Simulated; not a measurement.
# In2Ag: one candidate structure, part 2 of 3

Where does In2Ag go from the start given, AlB2 type (P6/mmm, No. 191)?

DFT PBE, scalar-relativistic, plane waves, PAW.

### Step 3. Coarse relaxation (candidate A)


File input.yaml:

```yaml
crystal:
  lattice:
    - [4.0920999248, 0.0, 0.0]
    - [-2.0460499624, 3.5438624897, 0.0]
    - [0.0, 0.0, 4.4183803175]
  atoms:
    - { symbol: In, position: [0.3333333333, 0.6666666667, 0.5] }
    - { symbol: In, position: [0.6666666667, 0.3333333333, 0.5] }
    - { symbol: Ag, position: [0.0, 0.0, 0.0] }
basis:
  ecutwfc: 420
kpoints:
  mp_grid: { grid: [6, 6, 4] }
hamiltonian:
  xc: pbe
scf:
  occupations: { method: gaussian, width: 0.1 }
  lower_state_search: "off"
output:
  forces: true
  stress: true
  eigenvalues: true
relax:
  adjacent_minimum: "off"
  f_tol: 0.04
  max_steps: 70
  cell: { stress_tol: 0.4 }
```

Started as:

```bash
> dft run input.yaml --threads 1 --pin off --max-ram 2560MiB --backend cpu --events-out ev --progress --plain --runs-dir out
```

The log of the run:

```text
Warning: RAYON_NUM_THREADS=1 ignored (pool sized by the plan → 1); use --threads N
Engine: dft, aarch64-unknown-linux-gnu
Pseudopotentials: kind: paw
Pseudopotential: In, paw, valence charge 13, recommended cutoff 420 eV (normal), In.paw
Pseudopotential: Ag, paw, valence charge 19, recommended cutoff 420 eV (normal), Ag.paw
Functional definition: PBE
  parameter kappa = 0.804
  parameter beta = 0.06672455060314922
  exchange = pbe_x(kappa = kappa, mu = beta*pi^2/3)
  correlation = pbe_c(beta = beta)
Crystal: 3 atoms, lattice volume = 64.075 Å³
Basis set: ecut = 420 eV, 1215 PW (Γ), exchange–correlation on 60×60×60 points (8 copies of the dense FFT grid, shifted against one another)
Bands: 27, of which v1, the nominal top of the filled ones, is band 23 counted from 1 (22 counted from 0)
Symmetry: 24 space group operations
Space group: P6/mmm (ITA 191), of the structure as read, at distance tolerance 4.0e-5 Å
k-points: 21 of 144
Non-local potential: In, projectors of the file, l = 0: 2, l = 1: 2, l = 2: 2, l = 3: 2
Non-local potential: Ag, projectors of the file, l = 0: 3, l = 1: 2, l = 2: 2, l = 3: 1
PAW form: soft (Blöchl's): semilocal exchange-correlation on the pseudo side does not see the compensation charge
PAW one-centre angular grid: In, 590 points (default); XC on 64 Gauss nodes
PAW one-centre angular grid: Ag, 590 points (default); XC on 64 Gauss nodes
Initial density: superposition of atomic densities (neutral atoms: chi_scale 0, normalization atom), corrected by the library's trained network
Initial wavefunctions: pseudopotential atomic-orbital guess
Functional: x = pbe(κ = 0.804, μ = 0.2195149727645171), c = pbe(β = 0.06672455060314922)
SCF iter   1: F=—  HF=-18782.573702 eV  |F-HF|=—  |Δ(HF+E_count)|=         —  Δρ=1.92e-3  dr2=4.15e-3  ethr=1.77e-3  ⟨swp⟩=6.4  Hψ=2419  notcnv=0
preconditioner: auto → Kerker (q_TF=auto, 2.572 Å⁻¹)  [metal: Δε(μ)=0.018 eV  Ē_g=14.318 eV  σ=0.100 eV  W_gap=0.10  n_scr=20 (ndim 8)  ℏωp=28.2 eV  f_vac=0.000  D(μ)=2.45/eV (n_scr^D=20)]
SCF iter   2: F=—  HF=-18782.574007 eV  |F-HF|=—  |Δ(HF+E_count)|=   3.04e-4  Δρ=1.19e-3  dr2=2.13e-3  ethr=9.23e-6  ⟨swp⟩=2.1  Hψ=1005  notcnv=0
SCF iter   3: F=—  HF=-18782.573546 eV  |F-HF|=—  |Δ(HF+E_count)|=   4.60e-4  Δρ=3.78e-4  dr2=1.21e-4  ethr=4.73e-6  ⟨swp⟩=2.0  Hψ=677  notcnv=0
SCF iter   4: F=—  HF=-18782.573533 eV  |F-HF|=—  |Δ(HF+E_count)|=   1.35e-5  Δρ=1.80e-4  dr2=2.71e-5  ethr=2.69e-7  ⟨swp⟩=2.7  Hψ=978  notcnv=0
SCF iter   5: F=—  HF=-18782.573508 eV  |F-HF|=—  |Δ(HF+E_count)|=   2.44e-5  Δρ=6.05e-5  dr2=3.72e-6  ethr=6.03e-8  ⟨swp⟩=2.1  Hψ=759  notcnv=0
SCF iter   6: F=—  HF=-18782.573508 eV  |F-HF|=—  |Δ(HF+E_count)|=   1.14e-7  Δρ=2.57e-5  dr2=3.69e-7  ethr=8.26e-9  ⟨swp⟩=2.5  Hψ=881  notcnv=0
SCF iter   7: F=-18782.573508 eV  HF=-18782.573508 eV  |F-HF|=1.16e-9  |Δ(HF+E_count)|=   2.37e-8  Δρ=4.34e-6  dr2=1.09e-8  ethr=2.22e-10  ⟨swp⟩=6.8  Hψ=2373  notcnv=0
SCF 1 converged in 7 iterations: F = -18782.573508 eV  dr2 = 1.09e-8
relax step   1: F+E_penalty+E_count = -18782.57350819 eV  Δ(F+E_penalty+E_count) = +0.000e0 eV  max|allowed force component| = 7.710e-17 eV/Å  Δτ_max = 0.0000 Å  P = +30.469 GPa  Ω = 64.075 Å³  (7 SCF iters, dr2 threshold 1.00e-7 eV, accepted)
Crystal: 3 atoms, lattice volume = 70.122 Å³
Basis set: ecut = 420 eV, 1353 PW (Γ), exchange–correlation on 60×60×60 points (8 copies of the dense FFT grid, shifted against one another)
Initial density: handed on by an earlier stage of this run
Initial wavefunctions: those handed on with the density
iter 1 solved again at ethr=9.09e-5 eV; its pass at ethr=3.10e-3 eV (dr2=4.09e-2 eV) is discarded
SCF iter   1: F=—  HF=-18784.023539 eV  |F-HF|=—  |Δ(HF+E_count)|=         —  Δρ=6.18e-3  dr2=4.13e-2  ethr=9.09e-5  ⟨swp⟩=1.2  Hψ=3238  notcnv=0
preconditioner: auto → Kerker (q_TF=auto, 2.534 Å⁻¹)  [metal: Δε(μ)=0.054 eV  Ē_g=13.811 eV  σ=0.100 eV  W_gap=0.30  n_scr=20 (ndim 8)  ℏωp=27.0 eV  f_vac=0.000  D(μ)=2.44/eV (n_scr^D=20)]
SCF iter   2: F=—  HF=-18784.014843 eV  |F-HF|=—  |Δ(HF+E_count)|=   8.70e-3  Δρ=2.69e-3  dr2=7.54e-3  ethr=9.09e-5  ⟨swp⟩=2.0  Hψ=672  notcnv=0
SCF iter   3: F=—  HF=-18784.013065 eV  |F-HF|=—  |Δ(HF+E_count)|=   1.78e-3  Δρ=1.14e-3  dr2=1.41e-3  ethr=1.68e-5  ⟨swp⟩=1.5  Hψ=607  notcnv=0
SCF iter   4: F=—  HF=-18784.012785 eV  |F-HF|=—  |Δ(HF+E_count)|=   2.80e-4  Δρ=2.90e-4  dr2=5.43e-5  ethr=3.13e-6  ⟨swp⟩=2.0  Hψ=715  notcnv=0
SCF iter   5: F=—  HF=-18784.012785 eV  |F-HF|=—  |Δ(HF+E_count)|=   6.12e-7  Δρ=8.03e-5  dr2=5.75e-6  ethr=1.21e-7  ⟨swp⟩=2.1  Hψ=902  notcnv=0
SCF iter   6: F=—  HF=-18784.012785 eV  |F-HF|=—  |Δ(HF+E_count)|=   3.65e-7  Δρ=2.32e-5  dr2=4.73e-7  ethr=1.28e-8  ⟨swp⟩=2.0  Hψ=709  notcnv=0
SCF iter   7: F=-18784.012785 eV  HF=-18784.012785 eV  |F-HF|=5.27e-8  |Δ(HF+E_count)|=   7.42e-8  Δρ=1.10e-5  dr2=1.04e-7  ethr=6.67e-10  ⟨swp⟩=5.7  Hψ=2252  notcnv=0
SCF 2 converged in 7 iterations: F = -18784.012785 eV  dr2 = 1.04e-7
relax step   2: F+E_penalty+E_count = -18784.01278508 eV  Δ(F+E_penalty+E_count) = -1.439e0 eV  max|allowed force component| = 2.621e-16 eV/Å  Δτ_max = 0.0000 Å  P = +15.533 GPa  Ω = 70.122 Å³  energy of the carried Pulay correction = -2.577e-3 eV  (7 SCF iters, dr2 threshold 3.00e-7 eV, accepted)
Crystal: 3 atoms, lattice volume = 74.648 Å³
Basis set: ecut = 420 eV, 1485 PW (Γ), exchange–correlation on 60×60×60 points (8 copies of the dense FFT grid, shifted against one another)
iter 1 solved again at ethr=9.07e-5 eV; its pass at ethr=3.10e-3 eV (dr2=4.08e-2 eV) is discarded
SCF iter   1: F=—  HF=-18784.839699 eV  |F-HF|=—  |Δ(HF+E_count)|=         —  Δρ=5.14e-3  dr2=4.08e-2  ethr=9.07e-5  ⟨swp⟩=1.4  Hψ=3214  notcnv=0
preconditioner: auto → Kerker (q_TF=auto, 2.508 Å⁻¹)  [metal: Δε(μ)=0.072 eV  Ē_g=13.379 eV  σ=0.100 eV  W_gap=0.39  n_scr=20 (ndim 8)  ℏωp=26.1 eV  f_vac=0.000  D(μ)=1.28/eV (n_scr^D=8)]
SCF iter   2: F=—  HF=-18784.832351 eV  |F-HF|=—  |Δ(HF+E_count)|=   7.35e-3  Δρ=2.79e-3  dr2=1.37e-2  ethr=9.07e-5  ⟨swp⟩=1.8  Hψ=622  notcnv=0
SCF iter   3: F=—  HF=-18784.828953 eV  |F-HF|=—  |Δ(HF+E_count)|=   3.40e-3  Δρ=1.07e-3  dr2=2.77e-3  ethr=3.04e-5  ⟨swp⟩=1.5  Hψ=579  notcnv=0
SCF iter   4: F=—  HF=-18784.828267 eV  |F-HF|=—  |Δ(HF+E_count)|=   6.86e-4  Δρ=3.88e-4  dr2=2.23e-4  ethr=6.15e-6  ⟨swp⟩=2.0  Hψ=731  notcnv=0
SCF iter   5: F=—  HF=-18784.828240 eV  |F-HF|=—  |Δ(HF+E_count)|=   2.74e-5  Δρ=1.57e-4  dr2=2.73e-5  ethr=4.96e-7  ⟨swp⟩=2.0  Hψ=810  notcnv=0
SCF iter   6: F=—  HF=-18784.828237 eV  |F-HF|=—  |Δ(HF+E_count)|=   3.05e-6  Δρ=4.73e-5  dr2=2.99e-6  ethr=6.06e-8  ⟨swp⟩=2.8  Hψ=964  notcnv=0
SCF iter   7: F=—  HF=-18784.828237 eV  |F-HF|=—  |Δ(HF+E_count)|=   9.88e-8  Δρ=2.39e-5  dr2=5.52e-7  ethr=6.63e-9  ⟨swp⟩=2.0  Hψ=927  notcnv=0
SCF iter   8: F=-18784.828237 eV  HF=-18784.828237 eV  |F-HF|=1.66e-8  |Δ(HF+E_count)|=   7.20e-8  Δρ=6.07e-6  dr2=2.83e-8  ethr=6.67e-10  ⟨swp⟩=6.1  Hψ=2296  notcnv=0
SCF 3 converged in 8 iterations: F = -18784.828237 eV  dr2 = 2.83e-8
relax step   3: F+E_penalty+E_count = -18784.82823682 eV  Δ(F+E_penalty+E_count) = -8.155e-1 eV  max|allowed force component| = 2.220e-16 eV/Å  Δτ_max = 0.0000 Å  P = +6.649 GPa  Ω = 74.648 Å³  energy of the carried Pulay correction = -4.350e-3 eV  (8 SCF iters, dr2 threshold 3.00e-7 eV, accepted)
[... from here on, the SCF cycles and remarks between the steps are left out ...]
relax step   4: F+E_penalty+E_count = -18785.20021130 eV  Δ(F+E_penalty+E_count) = -3.720e-1 eV  max|allowed force component| = 1.511e-16 eV/Å  Δτ_max = 0.0000 Å  P = +2.125 GPa  Ω = 76.099 Å³  energy of the carried Pulay correction = -4.880e-3 eV  (7 SCF iters, dr2 threshold 3.00e-7 eV, accepted)
relax step   5: F+E_penalty+E_count = -18785.36363279 eV  Δ(F+E_penalty+E_count) = -1.634e-1 eV  max|allowed force component| = 1.665e-16 eV/Å  Δτ_max = 0.0000 Å  P = +1.002 GPa  Ω = 75.298 Å³  energy of the carried Pulay correction = -4.561e-3 eV  (6 SCF iters, dr2 threshold 3.00e-7 eV, accepted)
relax step   6: F+E_penalty+E_count = -18785.45581919 eV  Δ(F+E_penalty+E_count) = -9.219e-2 eV  max|allowed force component| = 7.401e-17 eV/Å  Δτ_max = 0.0000 Å  P = -0.078 GPa  Ω = 73.803 Å³  energy of the carried Pulay correction = -3.973e-3 eV  (6 SCF iters, dr2 threshold 3.00e-7 eV, accepted)
relax step   7: F+E_penalty+E_count = -18785.47769207 eV  Δ(F+E_penalty+E_count) = -2.187e-2 eV  max|allowed force component| = 9.869e-17 eV/Å  Δτ_max = 0.0000 Å  P = +0.226 GPa  Ω = 72.453 Å³  energy of the carried Pulay correction = -3.438e-3 eV  (6 SCF iters, dr2 threshold 3.00e-7 eV, accepted)
relax step   8: F+E_penalty+E_count = -18785.58855070 eV  Δ(F+E_penalty+E_count) = -1.109e-1 eV  max|allowed force component| = 2.313e-17 eV/Å  Δτ_max = 0.0000 Å  P = -0.073 GPa  Ω = 69.783 Å³  energy of the carried Pulay correction = -2.349e-3 eV  (6 SCF iters, dr2 threshold 3.00e-7 eV, accepted)
relax step   9: F+E_penalty+E_count = -18785.68968792 eV  Δ(F+E_penalty+E_count) = -1.011e-1 eV  max|allowed force component| = 3.527e-17 eV/Å  Δτ_max = 0.0000 Å  P = -0.206 GPa  Ω = 66.887 Å³  energy of the carried Pulay correction = -1.120e-3 eV  (6 SCF iters, dr2 threshold 3.00e-7 eV, accepted)
relax step  10: F+E_penalty+E_count = -18785.68197323 eV  Δ(F+E_penalty+E_count) = +7.715e-3 eV  max|allowed force component| = 1.110e-16 eV/Å  Δτ_max = 0.0000 Å  P = +0.312 GPa  Ω = 65.518 Å³  energy of the carried Pulay correction = -5.209e-4 eV  (5 SCF iters, dr2 threshold 3.00e-7 eV, rejected (line search))
relax step  11: F+E_penalty+E_count = -18785.69179352 eV  Δ(F+E_penalty+E_count) = -2.106e-3 eV  max|allowed force component| = 1.927e-17 eV/Å  Δτ_max = 0.0000 Å  P = -0.092 GPa  Ω = 66.510 Å³  energy of the carried Pulay correction = -9.562e-4 eV  (8 SCF iters, accepted)
relax step  12: F+E_penalty+E_count = -18785.88140671 eV  Δ(F+E_penalty+E_count) = -1.896e-1 eV  max|allowed force component| = 1.773e-17 eV/Å  Δτ_max = 0.0000 Å  P = +4.441 GPa  Ω = 66.510 Å³  stress off target by 6.73e0 GPa  SCF on the basis re-selected at this cell (its energy is not comparable with the rows above)  (7 SCF iters)
relax step  13: F+E_penalty+E_count = -18785.96092732 eV  Δ(F+E_penalty+E_count) = -7.952e-2 eV  max|allowed force component| = 7.170e-17 eV/Å  Δτ_max = 0.0000 Å  P = +1.616 GPa  Ω = 69.577 Å³  energy of the carried Pulay correction = -1.007e-3 eV  (6 SCF iters, dr2 threshold 3.00e-7 eV, accepted)
relax step  14: F+E_penalty+E_count = -18786.00177114 eV  Δ(F+E_penalty+E_count) = -4.084e-2 eV  max|allowed force component| = 1.141e-16 eV/Å  Δτ_max = 0.0000 Å  P = +0.212 GPa  Ω = 71.484 Å³  energy of the carried Pulay correction = -1.617e-3 eV  (6 SCF iters, dr2 threshold 3.00e-7 eV, accepted)
relax step  15: F+E_penalty+E_count = -18786.01164249 eV  Δ(F+E_penalty+E_count) = -9.871e-3 eV  max|allowed force component| = 4.009e-17 eV/Å  Δτ_max = 0.0000 Å  P = +0.922 GPa  Ω = 71.750 Å³  energy of the carried Pulay correction = -1.743e-3 eV  (6 SCF iters, dr2 threshold 3.00e-7 eV, accepted)
relax step  16: F+E_penalty+E_count = -18786.02380061 eV  Δ(F+E_penalty+E_count) = -1.216e-2 eV  max|allowed force component| = 4.318e-17 eV/Å  Δτ_max = 0.0000 Å  P = -0.040 GPa  Ω = 72.276 Å³  energy of the carried Pulay correction = -1.871e-3 eV  (5 SCF iters, dr2 threshold 3.00e-7 eV, accepted)
relax step  17: F+E_penalty+E_count = -18786.02539991 eV  Δ(F+E_penalty+E_count) = -1.599e-3 eV  max|allowed force component| = 7.556e-17 eV/Å  Δτ_max = 0.0000 Å  P = -0.770 GPa  Ω = 73.868 Å³  energy of the carried Pulay correction = -2.345e-3 eV  (6 SCF iters, dr2 threshold 3.00e-7 eV, accepted)
relax step  18: F+E_penalty+E_count = -18786.02931584 eV  Δ(F+E_penalty+E_count) = -3.916e-3 eV  max|allowed force component| = 8.018e-17 eV/Å  Δτ_max = 0.0000 Å  P = -0.125 GPa  Ω = 72.680 Å³  energy of the carried Pulay correction = -2.000e-3 eV  (5 SCF iters, dr2 threshold 3.00e-7 eV, accepted)
Basis set: ecut = 420 eV, 1431 PW (Γ), exchange–correlation on 72×72×40 points (8 copies of the dense FFT grid, shifted against one another)
iter 1 solved again at ethr=2.45e-8 eV; its pass at ethr=3.10e-3 eV (dr2=1.10e-5 eV) is discarded
SCF iter   1: F=—  HF=-18786.030471 eV  |F-HF|=—  |Δ(HF+E_count)|=         —  Δρ=2.50e-4  dr2=4.53e-6  ethr=2.45e-8  ⟨swp⟩=3.5  Hψ=3895  notcnv=0
preconditioner: auto → Kerker (q_TF=auto, 2.519 Å⁻¹)  [metal: Δε(μ)=0.093 eV  Ē_g=13.140 eV  σ=0.100 eV  W_gap=0.49  n_scr=14 (ndim 8)  ℏωp=26.5 eV  f_vac=0.000  D(μ)=1.24/eV (n_scr^D=6)]
SCF iter   2: F=—  HF=-18786.030582 eV  |F-HF|=—  |Δ(HF+E_count)|=   1.11e-4  Δρ=1.25e-4  dr2=9.94e-7  ethr=1.01e-8  ⟨swp⟩=2.4  Hψ=993  notcnv=0
SCF iter   3: F=—  HF=-18786.030620 eV  |F-HF|=—  |Δ(HF+E_count)|=   3.80e-5  Δρ=2.32e-5  dr2=1.03e-7  ethr=2.21e-9  ⟨swp⟩=3.0  Hψ=1060  notcnv=0
SCF iter   4: F=—  HF=-18786.030621 eV  |F-HF|=—  |Δ(HF+E_count)|=   1.02e-6  Δρ=3.27e-6  dr2=1.17e-8  ethr=2.30e-10  ⟨swp⟩=2.3  Hψ=850  notcnv=0
SCF iter   5: F=—  HF=-18786.030621 eV  |F-HF|=—  |Δ(HF+E_count)|=   6.33e-9  Δρ=1.46e-6  dr2=3.04e-9  ethr=4.27e-12  ⟨swp⟩=5.0  Hψ=1943  notcnv=0
SCF iter   6: F=-18786.030621 eV  HF=-18786.030621 eV  |F-HF|=2.91e-11  |Δ(HF+E_count)|=   2.24e-9  Δρ=2.74e-7  dr2=8.02e-11  ethr=4.27e-12  ⟨swp⟩=4.0  Hψ=1752  notcnv=0
SCF 19 converged in 6 iterations: F = -18786.030621 eV  dr2 = 8.02e-11
relax step  19: F+E_penalty+E_count = -18786.03062104 eV  Δ(F+E_penalty+E_count) = -1.305e-3 eV  max|allowed force component| = 7.401e-17 eV/Å  Δτ_max = 0.0000 Å  P = -0.139 GPa  Ω = 72.680 Å³  stress off target by 2.74e-1 GPa  SCF on the basis re-selected at this cell (its energy is not comparable with the rows above)  (6 SCF iters)
basis re-selected at this cell: Δ(F+E_penalty+E_count) = -1.305e-3 eV, ΔP = -0.014 GPa vs the last step (what re-selecting the basis moved, of the pressure what is left beyond the Pulay correction that the steps carried, after the strain that the cell walked since its last selection, with what the two solves' SCF thresholds leave and, on support functions, any second-order correction that the steps lacked; it is no measure of the basis error at this ecutwfc). The dense FFT grid was sized anew with the basis: this SCF ran on 36×36×20 points, the steps before it on 36×36×24, so part of this shift can come from that change (see relax.cell in the input reference). This SCF's stress stands 2.74e-1 GPa from its target on what of the cell is left free (relax.cell.stress_tol is 4.00e-1 GPa) and its largest allowed force component is 7.40e-17 eV/Å (relax.f_tol is 4.00e-2 eV/Å): within both
SCF converged after 6 iterations
Free energy (F): -18786.030621 eV
Harris-Foulkes:  -18786.030621 eV  (|F-HF|=2.91e-11)
Internal energy: -18786.024434 eV  (E = F + TS)
E sigma→0 (E₀):  -18786.027528 eV
Entropy (-TS):   -0.006187 eV (-2.062 meV/atom)
Fermi energy:    11.154877 eV
--- Per-component energies (eV) ---
  E_band       = -368.734856
  E_kinetic    = 1009.752406
  E_local      = -4987.321276  (includes V_loc(G=0)·N_el)
  E_nonlocal   = 813.112213
  E_hartree    = 2120.672534
  E_xc         = -615.764541
  E_vxc        = -433.411982  (∫ρ·V_xc dr)
  E_paw        = -12207.948510  (= ΣΔE_a)
  E_vpaw       = -1012.211752  (= ΣTr[D̂ρ^β])
  E_aug_tail   = 0.000365  (compensation charges beyond the density's cutoff)
  E_ewald      = -4918.527624
  E_smearing   = -0.006187  (= −TS)
  E_closure    = -0.000000  (closes the sum)
  Σ components = -18786.030621   (vs F -18786.030621, Δ=0.00e0)
--- Forces (eV/Å), atoms counted from 1 ---
  atom   1  In     0.00000000     0.00000000     0.00000000
  atom   2  In     0.00000000    -0.00000000     0.00000000
  atom   3  Ag     0.00000000    -0.00000000     0.00000000
  max |Σ_I F_I| component: 1.39e-17 eV/Å
--- Stress (GPa, compression-positive) ---
       -0.070729       0.000000       0.000000
        0.000000      -0.070729       0.000000
        0.000000       0.000000      -0.274299
  P = ⅓ Tr σ = -0.1386 GPa (-1.386 kbar)
--- Band table (eV; the first three rows and the last of 21) ---
  k-point 0: bands = ["-80.5812", "-44.0598", "-44.0598", "-44.0470", "-3.8005", "-3.6225", "-3.3891", "-3.3891", "-3.2429", "-3.2429", "-3.1583", "-3.1583", "-3.0444", "-3.0444", "2.1791", "6.0886", "6.5981", "6.5981", "7.5642", "7.5642", "8.2631", "10.9024", "10.9024", "11.5812", "11.5812", "11.7295", "19.6168"]
  k-point 1: bands = ["-80.5791", "-44.0801", "-44.0570", "-44.0570", "-3.4575", "-3.3792", "-3.3792", "-3.3314", "-3.3314", "-3.2297", "-3.2297", "-3.2175", "-3.1802", "-3.1802", "3.3317", "6.8862", "6.8862", "6.9143", "6.9727", "6.9727", "9.2689", "11.7489", "11.7489", "12.4157", "13.1273", "13.1273", "13.5416"]
  k-point 2: bands = ["-80.5770", "-44.1129", "-44.0542", "-44.0542", "-3.5209", "-3.5209", "-3.3428", "-3.3428", "-3.3300", "-3.3300", "-3.1976", "-3.1976", "-3.1213", "-2.7966", "6.5192", "6.5192", "6.5343", "6.7071", "7.1444", "7.1444", "9.0108", "12.3702", "13.1135", "13.2429", "13.2429", "15.3272", "16.5171"]
  k-point 20: bands = ["-80.5770", "-44.1129", "-44.0542", "-44.0542", "-3.5552", "-3.4987", "-3.4288", "-3.4288", "-3.3235", "-3.3235", "-3.2993", "-3.0199", "-2.8951", "-2.8951", "6.1439", "6.1439", "7.0499", "7.0499", "7.6548", "9.2274", "9.2274", "9.8091", "9.8091", "10.3238", "13.0042", "16.7504", "17.3564"]
--- Relaxed structure (17 steps of the walk, 16 accepted, 2 SCFs on fresh bases) ---
  F+E_penalty+E_count = -18786.03062104 eV   max|allowed force component| = 7.401e-17 eV/Å   (the final SCF, on the basis selected at the relaxed cell)
  cell:  # Å, volume = 72.6803 Å³
    - [5.332075296511232, -2.1008096816317876e-33, 0.0]
    - [-2.666037648255616, 4.61771266167017, 0.0]
    - [0.0, 0.0, 2.951844505981085]
  atoms:
    - { symbol: In, position: [0.3333333333333333, 0.6666666666666666, 0.5] }
    - { symbol: In, position: [0.6666666666666666, 0.3333333333333333, 0.5] }
    - { symbol: Ag, position: [1.5386022732332827e-34, 2.5332930424844363e-35, 0.0] }
```

It took 38 s on 1 thread of Arm Neoverse V2, shared host; peak memory 0.36 GiB.

The steps of the relaxation:

| step | E - E(step 1) (eV/cell) | largest force component (eV/Å) | pressure (GPa) | volume (Å³) |
| --- | --- | --- | --- | --- |
| 1 | 0.0000 | 0.0000 | 30.47 | 64.07 |
| 2 | -1.4393 | 0.0000 | 15.53 | 70.12 |
| 3 | -2.2547 | 0.0000 | 6.65 | 74.65 |
| 4 | -2.6267 | 0.0000 | 2.12 | 76.10 |
| 5 | -2.7901 | 0.0000 | 1.00 | 75.30 |
| 6 | -2.8823 | 0.0000 | -0.08 | 73.80 |
| 7 | -2.9042 | 0.0000 | 0.23 | 72.45 |
| 8 | -3.0150 | 0.0000 | -0.07 | 69.78 |
| 9 | -3.1162 | 0.0000 | -0.21 | 66.89 |
| 10 | -3.1085 | 0.0000 | 0.31 | 65.52 |
| 11 | -3.1183 | 0.0000 | -0.09 | 66.51 |
| 12 | -3.3079 | 0.0000 | 4.44 | 66.51 |
| 13 | -3.3874 | 0.0000 | 1.62 | 69.58 |
| 14 | -3.4283 | 0.0000 | 0.21 | 71.48 |
| 15 | -3.4381 | 0.0000 | 0.92 | 71.75 |
| 16 | -3.4503 | 0.0000 | -0.04 | 72.28 |
| 17 | -3.4519 | 0.0000 | -0.77 | 73.87 |
| 18 | -3.4558 | 0.0000 | -0.12 | 72.68 |
| 19 | -3.4571 | 0.0000 | -0.14 | 72.68 |

Step 1 is the start. Steps 12, 19 each repeat the geometry before them on a plane-wave basis chosen anew, so the energy can jump there without any move. Step 10 was tried and not accepted.

|  | before | after | change |
| --- | --- | --- | --- |
| a (Å) | 4.092 | 5.332 | +30.3 % |
| b (Å) | 4.092 | 5.332 | +30.3 % |
| c (Å) | 4.418 | 2.952 | -33.2 % |
| volume (Å³/atom) | 21.36 | 24.23 | +13.4 % |
| shortest distance (Å) | 2.363 | 2.952 | +24.9 % |
| space group (0.01 Å) | P6/mmm | P6/mmm | same |

The run keeps the 24 symmetry operations of the start, so it could not have lowered the symmetry.

### Step 4. A loose first relaxation (candidate A)

Changes to input.yaml since step 3:

```diff
@@ -2,5 +2,5 @@
   lattice:
-    - [4.0920999248, 0.0, 0.0]
-    - [-2.0460499624, 3.5438624897, 0.0]
-    - [0.0, 0.0, 4.4183803175]
+    - [5.3320752965, 0.0, 0.0]
+    - [-2.6660376483, 4.6177126617, 0.0]
+    - [0.0, 0.0, 2.951844506]
   atoms:
@@ -12,3 +12,3 @@
 kpoints:
-  mp_grid: { grid: [6, 6, 4] }
+  mp_grid: { grid: [6, 6, 6] }
 hamiltonian:
```

Started as:

```bash
> dft run input.yaml --threads 1 --pin off --max-ram 2560MiB --backend cpu --events-out ev --progress --plain --runs-dir out
```

The log of the run (excerpt; [...] marks lines left out):

```text
Warning: RAYON_NUM_THREADS=1 ignored (pool sized by the plan → 1); use --threads N
[...]
[... 4 set-up lines as earlier in the session ...]
[...]
Crystal: 3 atoms, lattice volume = 72.680 Å³
[...]
  F+E_penalty+E_count = -18785.78656368 eV   max|allowed force component| = 1.079e-16 eV/Å   (the final SCF, on the basis selected at the relaxed cell)
  cell:  # Å, volume = 72.6803 Å³
    - [5.332075296522838, 2.886740248024461e-11, 0.0]
    - [-2.6660376482864194, 4.617712661665788, 0.0]
    - [0.0, 0.0, 2.951844506]
  atoms:
    - { symbol: In, position: [0.33333333333333337, 0.6666666666666666, 0.5] }
    - { symbol: In, position: [0.6666666666666665, 0.3333333333333333, 0.5] }
    - { symbol: Ag, position: [0.0, 0.0, 0.0] }
```

Run time: 5.2 s. Hardware: 1 thread of Arm Neoverse V2, shared host; peak memory 0.36 GiB.

Step by step:

| step | E - E(step 1) (eV/cell) | largest force component (eV/Å) | pressure (GPa) | volume (Å³) |
| --- | --- | --- | --- | --- |
| 1 | 0.0000 | 0.0000 | -0.12 | 72.68 |
| 2 | 0.0000 | 0.0000 | -0.12 | 72.68 |

Step 1 is the start. Step 2 repeats the geometry before it on a plane-wave basis chosen anew for that cell, so its energy need not be comparable with the rows above.

|  | before | after | change |
| --- | --- | --- | --- |
| a (Å) | 5.332 | 5.332 | 0.0 % |
| b (Å) | 5.332 | 5.332 | 0.0 % |
| c (Å) | 2.952 | 2.952 | 0.0 % |
| volume (Å³/atom) | 24.23 | 24.23 | 0.0 % |
| shortest distance (Å) | 2.952 | 2.952 | 0.0 % |
| space group (0.01 Å) | P6/mmm | P6/mmm | same |

Forces and stress were held to the start's 24 operations: a distortion of lower symmetry was not tested.

[end of part 2 of 3]
